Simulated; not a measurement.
# Si3H6O: a spread of methods and bases

How do the results and run time of Si3H6O respond when the settings are drawn wide?

Computed with an electronic-structure code, Gaussian basis. Level: the settings change from run to run.

## (1) The geometry

The geometry comes from an earlier relaxation with PBE0-D4 in a triple-zeta def2 set; it is a stationary point, not always the lowest conformer.

SMILES `[SiH3][SiH]1O[SiH2]1`, 10 atoms, charge 0, spin multiplicity 1.

Atoms are counted from 1 here; the program's logs count them from 0.

Bond lengths: Si1–Si2 2.334 Å, Si1–H5 1.488 Å, Si1–H6 1.488 Å, Si1–H7 1.486 Å, Si2–O3 1.707 Å, Si2–Si4 2.197 Å, Si2–H8 1.489 Å, O3–Si4 1.691 Å, Si4–H9 1.483 Å, Si4–H10 1.484 Å. Angles: Si2–Si1–H5 111.3°, Si2–Si1–H6 108.6°, Si2–Si1–H7 109.3°, H5–Si1–H6 108.9°, H5–Si1–H7 109.3°, H6–Si1–H7 109.4°, Si1–Si2–O3 114.7°, Si1–Si2–Si4 124.5°, Si1–Si2–H8 113.5°, O3–Si2–Si4 49.4°, O3–Si2–H8 112.9°, Si4–Si2–H8 121.5°, Si2–O3–Si4 80.6°, Si2–Si4–O3 50.0°, Si2–Si4–H9 124.5°, Si2–Si4–H10 124.4°, O3–Si4–H9 114.1°, O3–Si4–H10 114.2° and more.

## (2) BLYP/pcseg-2

Options: D3(BJ) dispersion.

in.yaml

```yaml
crystal:
  periodic: [false, false, false]
  atoms:
    - {symbol: Si, position_ang: [-1.396932, 0.924992, -0.990216]}
    - {symbol: Si, position_ang: [-0.332816, -0.600695, 0.419094]}
    - {symbol: O, position_ang: [1.052366, -1.341076, -0.248960]}
    - {symbol: Si, position_ang: [1.779248, -0.481287, 1.013000]}
    - {symbol: H, position_ang: [-2.075650, 0.235697, -2.120792]}
    - {symbol: H, position_ang: [-2.414280, 1.670375, -0.200848]}
    - {symbol: H, position_ang: [-0.392845, 1.879096, -1.527716]}
    - {symbol: H, position_ang: [-1.264862, -1.575881, 1.048746]}
    - {symbol: H, position_ang: [2.411002, -1.339624, 2.044885]}
    - {symbol: H, position_ang: [2.717767, 0.577304, 0.565707]}
basis:
  gaussian: {orbitals: pcseg-2}
hamiltonian: {xc: {name: BLYP}, dispersion: d3bj}
output: {forces: true}
```

On the command line:

```console
dft run in.yaml --threads 2 --pin off --events-out ev --progress --plain --max-ram 4352MiB
```

The program printed:

```text
Functional definition: BLYP
  name "BLYP"
  cite "Becke, Phys. Rev. A 38, 3098 (1988) doi:10.1103/PhysRevA.38.3098"
  cite "Lee, Yang & Parr, Phys. Rev. B 37, 785 (1988) doi:10.1103/PhysRevB.37.785"
  parameter beta = 0.0042
  parameter a = 0.04918
  parameter b = 0.132
  parameter c = 0.2533
  parameter d = 0.349
  exchange = b88_x(beta = beta)
  correlation = lyp_c(a = a, b = b, c = c, d = d)
1240 factors; their error is unknown
mean field evaluation 1: about -25770.3235 eV, gradient 7.0e1 eV
mean field evaluation 2: about -25647.2212 eV, gradient 2.0e2 eV
mean field evaluation 4: about -25779.2571 eV, gradient 1.1e1 eV
mean field evaluation 8: about -25779.6577 eV, gradient 1.4e-1 eV
mean field evaluation 16: about -25779.5981 eV, gradient 2.2e-3 eV
mean field -25779.59807864 eV, -947.3827553507 hartree, gradient 3.6e-5 eV, S^2 0.000000; 0 other end points of the search recorded, 0 dependent functions left out
the calculation of the forces begins
reference -25779.59854863 eV, -947.3827726225 hartree; 28, 28 occupied and 188, 188 virtual orbitals, 1240 factors
Total energy: -25780.12381248 eV, -947.4020757131 hartree
Atom 0 at    -1.396932     0.924992    -0.990216 Å, force    -0.051672     0.053907    -0.064068 eV/Å
Atom 1 at    -0.332816    -0.600695     0.419094 Å, force    -0.592049     0.147020     0.175016 eV/Å
Atom 2 at     1.052366    -1.341076    -0.248960 Å, force     0.181385    -0.471707    -0.571861 eV/Å
Atom 3 at     1.779248    -0.481287     1.013000 Å, force     0.463376     0.263737     0.449640 eV/Å
Atom 4 at    -2.075650     0.235697    -2.120792 Å, force    -0.026706    -0.011985    -0.045124 eV/Å
Atom 5 at    -2.414280     1.670375    -0.200848 Å, force    -0.037020     0.031414     0.017904 eV/Å
Atom 6 at    -0.392845     1.879096    -1.527716 Å, force     0.024665     0.030167    -0.017016 eV/Å
Atom 7 at    -1.264862    -1.575881     1.048746 Å, force    -0.055596    -0.049171     0.027888 eV/Å
Atom 8 at     2.411002    -1.339624     2.044885 Å, force     0.044058    -0.035916     0.041991 eV/Å
Atom 9 at     2.717767     0.577304     0.565707 Å, force     0.049559     0.042535    -0.014370 eV/Å
Dipole moment:    -0.086585     0.198145     0.181316 e Å
```

Wall time 3.2 s (2 threads of Arm Neoverse V2, shared host).

Largest force 0.763 eV/Å, dipole 1.36 D.

## (3) B2GP-PLYP/x2c-TZVPPall

Changes to in.yaml since step 2:

```diff
@@ -14,4 +14,4 @@
 basis:
-  gaussian: {orbitals: pcseg-2}
-hamiltonian: {xc: {name: BLYP}, dispersion: d3bj}
+  gaussian: {orbitals: x2c-TZVPPall}
+hamiltonian: {xc: {name: B2GP-PLYP}}
 output: {forces: true}
```

Launched as before.

The program printed:

```text
Functional definition: B2GP-PLYP
  name "B2GP-PLYP"
  cite "Karton, Tarnopolsky, Lamère, Schatz & Martin, J. Phys. Chem. A 112, 12868 (2008) doi:10.1021/jp801805p"
  cite "Becke, Phys. Rev. A 38, 3098 (1988) doi:10.1103/PhysRevA.38.3098"
  cite "Lee, Yang & Parr, Phys. Rev. B 37, 785 (1988) doi:10.1103/PhysRevB.37.785"
  parameter a = 0.65
  parameter c = 0.36
  exchange = (1 - a)*b88_x + a*exact_x
  correlation = (1 - c)*lyp_c + c*(mp2_os + mp2_ss)
1385 factors; integrals over basis functions are off by at most 7.8e-4 eV
mean field evaluation 1: about -25804.0630 eV, gradient 4.8e1 eV
mean field evaluation 2: about -25804.3238 eV, gradient 4.8e1 eV
mean field evaluation 4: about -25808.5606 eV, gradient 3.5e0 eV
mean field evaluation 8: about -25808.6111 eV, gradient 1.6e-1 eV
mean field evaluation 16: about -25808.6112 eV, gradient 2.8e-4 eV
mean field -25808.61124050 eV, -948.4489693832 hartree, gradient 4.0e-6 eV, S^2 0.000000; 0 other end points of the search recorded, 0 dependent functions left out
16 core orbitals not correlated: weight in the atoms' cores, before any rotation towards them, 1.000 or more for the frozen orbitals, at most 0.000 for the correlated occupied ones
reference -25808.61138571 eV, -948.4489747196 hartree; 12, 12 occupied and 213, 213 virtual orbitals, 1385 factors
second order -19.02296837 eV of doubles, -0.00000000 eV of singles
the calculation of the forces begins
Total energy: -25815.45965432 eV, -948.7006439492 hartree
Relativity: scalar
Atom 0 at    -1.396932     0.924992    -0.990216 Å, force    -0.126219     0.137835    -0.133618 eV/Å
Atom 1 at    -0.332816    -0.600695     0.419094 Å, force    -0.168313    -0.120095     0.121633 eV/Å
Atom 2 at     1.052366    -1.341076    -0.248960 Å, force     0.031466    -0.051359    -0.067203 eV/Å
Atom 3 at     1.779248    -0.481287     1.013000 Å, force     0.259413     0.037310     0.124078 eV/Å
Atom 4 at    -2.075650     0.235697    -2.120792 Å, force     0.093052     0.100487     0.154426 eV/Å
Atom 5 at    -2.414280     1.670375    -0.200848 Å, force     0.134013    -0.092510    -0.113705 eV/Å
Atom 6 at    -0.392845     1.879096    -1.527716 Å, force    -0.140703    -0.129553     0.072801 eV/Å
Atom 7 at    -1.264862    -1.575881     1.048746 Å, force     0.111732     0.138557    -0.090836 eV/Å
Atom 8 at     2.411002    -1.339624     2.044885 Å, force    -0.073235     0.140940    -0.150290 eV/Å
Atom 9 at     2.717767     0.577304     0.565707 Å, force    -0.121207    -0.161612     0.082714 eV/Å
Dipole moment:    -0.082123     0.187550     0.167500 e Å
```

Run time: 21 s. Hardware: 2 threads of Arm Neoverse V2, shared host; peak memory 0.75 GiB.

Largest force 0.290 eV/Å, dipole 1.27 D.

## (4) SPW92/def2-mTZVP

This run has multiplicity 3, coordinates scaled by 1.25, high accuracy.

in.yaml

```yaml
crystal:
  periodic: [false, false, false]
  atoms:
    - {symbol: Si, position_ang: [-1.746166, 1.156240, -1.237770]}
    - {symbol: Si, position_ang: [-0.416020, -0.750869, 0.523867]}
    - {symbol: O, position_ang: [1.315458, -1.676345, -0.311200]}
    - {symbol: Si, position_ang: [2.224060, -0.601608, 1.266249]}
    - {symbol: H, position_ang: [-2.594562, 0.294621, -2.650990]}
    - {symbol: H, position_ang: [-3.017850, 2.087969, -0.251060]}
    - {symbol: H, position_ang: [-0.491056, 2.348871, -1.909645]}
    - {symbol: H, position_ang: [-1.581078, -1.969851, 1.310932]}
    - {symbol: H, position_ang: [3.013753, -1.674531, 2.556106]}
    - {symbol: H, position_ang: [3.397209, 0.721630, 0.707134]}
basis:
  gaussian: {orbitals: def2-mTZVP}
magnetization: {spin_polarized: true, initial_magnetization: 2}
hamiltonian: {xc: {name: SPW92}}
accuracy: high
```

Same command.

The program printed:

```text
Functional definition: SPW92
  name "SPW92"
  cite "Dirac, Proc. Camb. Phil. Soc. 26, 376 (1930) doi:10.1017/S0305004100016108"
  cite "Slater, Phys. Rev. 81, 385 (1951) doi:10.1103/PhysRev.81.385"
  cite "Perdew & Wang, Phys. Rev. B 45, 13244 (1992) doi:10.1103/PhysRevB.45.13244"
  exchange = slater_x
  correlation = pw_c
2186 factors; integrals over basis functions are off by at most 8.6e-9 eV
mean field evaluation 1: about -25648.8967 eV, gradient 5.0e1 eV
mean field evaluation 2: about -25468.0664 eV, gradient 1.3e2 eV
mean field evaluation 4: about -25648.4584 eV, gradient 3.0e1 eV
mean field evaluation 8: about -25659.1304 eV, gradient 1.3e0 eV
mean field evaluation 16: about -25659.1398 eV, gradient 3.7e-3 eV
mean field evaluation 32: about -25659.1398 eV, gradient 8.0e-8 eV
mean field evaluation 64: about -25658.3226 eV, gradient 2.0e0 eV
mean field -25659.13975015 eV, -942.9559934284 hartree, gradient 8.0e-8 eV, S^2 2.002516; 6 other end points of the search recorded, 0 dependent functions left out
reference -25659.13975523 eV, -942.9559936150 hartree; 29, 27 occupied and 79, 81 virtual orbitals, 2186 factors
Total energy: -25659.13975523 eV, -942.9559936150 hartree
```

Run time: 5.5 s. Hardware: 2 threads of Arm Neoverse V2, shared host.

⟨S²⟩ 2.003.

## (5) B2PLYP/aug-cc-pVTZ

This run has atoms shaken by 0.08 Å.

in.yaml

```yaml
crystal:
  periodic: [false, false, false]
  atoms:
    - {symbol: Si, position_ang: [-1.350616, 0.998816, -0.948463]}
    - {symbol: Si, position_ang: [-0.331613, -0.575341, 0.275168]}
    - {symbol: O, position_ang: [1.061529, -1.344101, -0.221810]}
    - {symbol: Si, position_ang: [1.680848, -0.411998, 1.051637]}
    - {symbol: H, position_ang: [-2.074599, 0.237355, -2.131085]}
    - {symbol: H, position_ang: [-2.396838, 1.603301, -0.392183]}
    - {symbol: H, position_ang: [-0.399743, 2.016518, -1.383492]}
    - {symbol: H, position_ang: [-1.216345, -1.540818, 0.932205]}
    - {symbol: H, position_ang: [2.417743, -1.320432, 2.030264]}
    - {symbol: H, position_ang: [2.743493, 0.561773, 0.632211]}
basis:
  gaussian: {orbitals: aug-cc-pVTZ}
hamiltonian: {xc: {name: B2PLYP}}
output: {forces: true}
```

Launched as before.

The program printed:

```text
Functional definition: B2PLYP
  name "B2PLYP"
  cite "Grimme, J. Chem. Phys. 124, 034108 (2006) doi:10.1063/1.2148954"
  cite "Becke, Phys. Rev. A 38, 3098 (1988) doi:10.1103/PhysRevA.38.3098"
  cite "Lee, Yang & Parr, Phys. Rev. B 37, 785 (1988) doi:10.1103/PhysRevB.37.785"
  parameter a = 0.53
  parameter c = 0.27
  exchange = (1 - a)*b88_x + a*exact_x
  correlation = (1 - c)*lyp_c + c*(mp2_os + mp2_ss)
1864 factors; integrals over basis functions are off by at most 1.2e-3 eV
mean field evaluation 1: about -25757.2536 eV, gradient 5.2e1 eV
mean field evaluation 2: about -25757.4460 eV, gradient 5.2e1 eV
mean field evaluation 4: about -25762.2933 eV, gradient 5.0e0 eV
mean field evaluation 8: about -25762.3582 eV, gradient 2.2e-1 eV
mean field evaluation 16: about -25762.3584 eV, gradient 5.2e-4 eV
mean field -25762.35843043 eV, -946.7492099648 hartree, gradient 5.1e-6 eV, S^2 0.000000; 0 other end points of the search recorded, 0 dependent functions left out
16 core orbitals not correlated: weight in the atoms' cores, before any rotation towards them, 1.000 or more for the frozen orbitals, at most 0.000 for the correlated occupied ones
reference -25762.35865373 eV, -946.7492181707 hartree; 12, 12 occupied and 306, 306 virtual orbitals, 1864 factors
second order -20.60655580 eV of doubles, -0.00000000 eV of singles
the calculation of the forces begins
Total energy: -25767.92242380 eV, -946.9536829494 hartree
Atom 0 at    -1.350616     0.998816    -0.948463 Å, force     1.123271    -1.841440    -3.551208 eV/Å
Atom 1 at    -0.331613    -0.575341     0.275168 Å, force    -0.747475    -0.475273     1.275418 eV/Å
Atom 2 at     1.061529    -1.344101    -0.221810 Å, force     0.491313    -0.376405    -1.104243 eV/Å
Atom 3 at     1.680848    -0.411998     1.051637 Å, force     2.220989    -0.196403     1.048138 eV/Å
Atom 4 at    -2.074599     0.237355    -2.131085 Å, force     0.898761     0.693938     0.722706 eV/Å
Atom 5 at    -2.396838     1.603301    -0.392183 Å, force    -2.845633     1.721431     2.094826 eV/Å
Atom 6 at    -0.399743     2.016518    -1.383492 Å, force     0.296850     0.166483    -0.295947 eV/Å
Atom 7 at    -1.216345    -1.540818     0.932205 Å, force    -0.389919    -0.109258     0.068362 eV/Å
Atom 8 at     2.417743    -1.320432     2.030264 Å, force    -0.626642     0.435940    -0.225771 eV/Å
Atom 9 at     2.743493     0.561773     0.632211 Å, force    -0.421514    -0.019013    -0.032280 eV/Å
Dipole moment:    -0.221480     0.273297     0.126323 e Å
```

Run time: 53 s. Hardware: 2 threads of Arm Neoverse V2, shared host; peak memory 1.4 GiB.

Largest force 4.155 eV/Å, dipole 1.80 D.

[end of part 1 of 2]
